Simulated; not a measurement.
# YTiO3: the cost of one run

Computed with an electronic-structure code (DFT PBE, scalar-relativistic, plane waves, PAW, unless a step's input says otherwise).

### 1 The starting structure

It takes space group P6_3/mmc (No. 194, hexagonal). Conventional cell: a = 3.522 Å, b = 3.522 Å, c = 12.111 Å, α = 90.00°, β = 90.00°, γ = 120.00°. Around Y (site symmetry -3m) lie 6 O at 2.28 Å. Ti (site symmetry -6m2) has 5 O at 1.99 to 2.03 Å in its first shell of neighbours. O (site symmetry 3m) has 1 Ti at 1.99 Å and 3 Y at 2.28 Å in its first shell of neighbours. O (site symmetry -6m2) has 3 Ti at 2.03 Å in its first shell of neighbours.

As a file:

```
CELL_PARAMETERS angstrom
3.52196 0.00000 0.00000
-1.76098 3.05011 0.00000
0.00000 0.00000 12.11085
ATOMIC_POSITIONS crystal
Y 0.00000 0.00000 0.00000
Y 0.00000 0.00000 0.50000
Ti 0.33333 0.66667 0.25000
Ti 0.66667 0.33333 0.75000
O 0.66667 0.33333 0.91422
O 0.33333 0.66667 0.41422
O 0.33333 0.66667 0.08578
O 0.66667 0.33333 0.58578
O 0.00000 0.00000 0.75000
O 0.00000 0.00000 0.25000
```

The start is a polymorph listed in a database, not an invented cell.

### 2 The guess as it stands, on a coarse mesh

input.yaml reads:

```yaml
crystal:
  lattice:
    - [3.52196009, 0.0, 0.0]
    - [-1.76098004, 3.05010691, 0.0]
    - [0.0, 0.0, 12.11084557]
  atoms:
    - { symbol: "Y", position: [0.0, 0.0, 0.0] }
    - { symbol: "Y", position: [0.0, 0.0, 0.5] }
    - { symbol: Ti, position: [0.33333333, 0.66666667, 0.25], spin: 1.0 }
    - { symbol: Ti, position: [0.66666667, 0.33333333, 0.75], spin: -1.0 }
    - { symbol: O, position: [0.66666667, 0.33333333, 0.91421998] }
    - { symbol: O, position: [0.33333333, 0.66666667, 0.41421998] }
    - { symbol: O, position: [0.33333333, 0.66666667, 0.08578002] }
    - { symbol: O, position: [0.66666667, 0.33333333, 0.58578002] }
    - { symbol: O, position: [0.0, 0.0, 0.75] }
    - { symbol: O, position: [0.0, 0.0, 0.25] }
basis:
  ecutwfc: 420
kpoints:
  mp_grid: { grid: [6, 6, 2] }
hamiltonian:
  xc: pbe
scf:
  occupations: { method: gaussian, width: 0.1 }
  lower_state_search: "off"
output:
  forces: true
  stress: true
  eigenvalues: true
  populations: true
magnetization:
  spin_polarized: true
```

Started as:

```console
$ dft run input.yaml --threads 1 --pin off --max-ram 2560MiB --backend cpu --events-out ev --progress --plain --runs-dir out
```

**Question.** How long does this run take on 1 thread of Arm Neoverse V1, shared host, and how much memory does it need?

About 60 s, with a peak of 0.43 GiB.
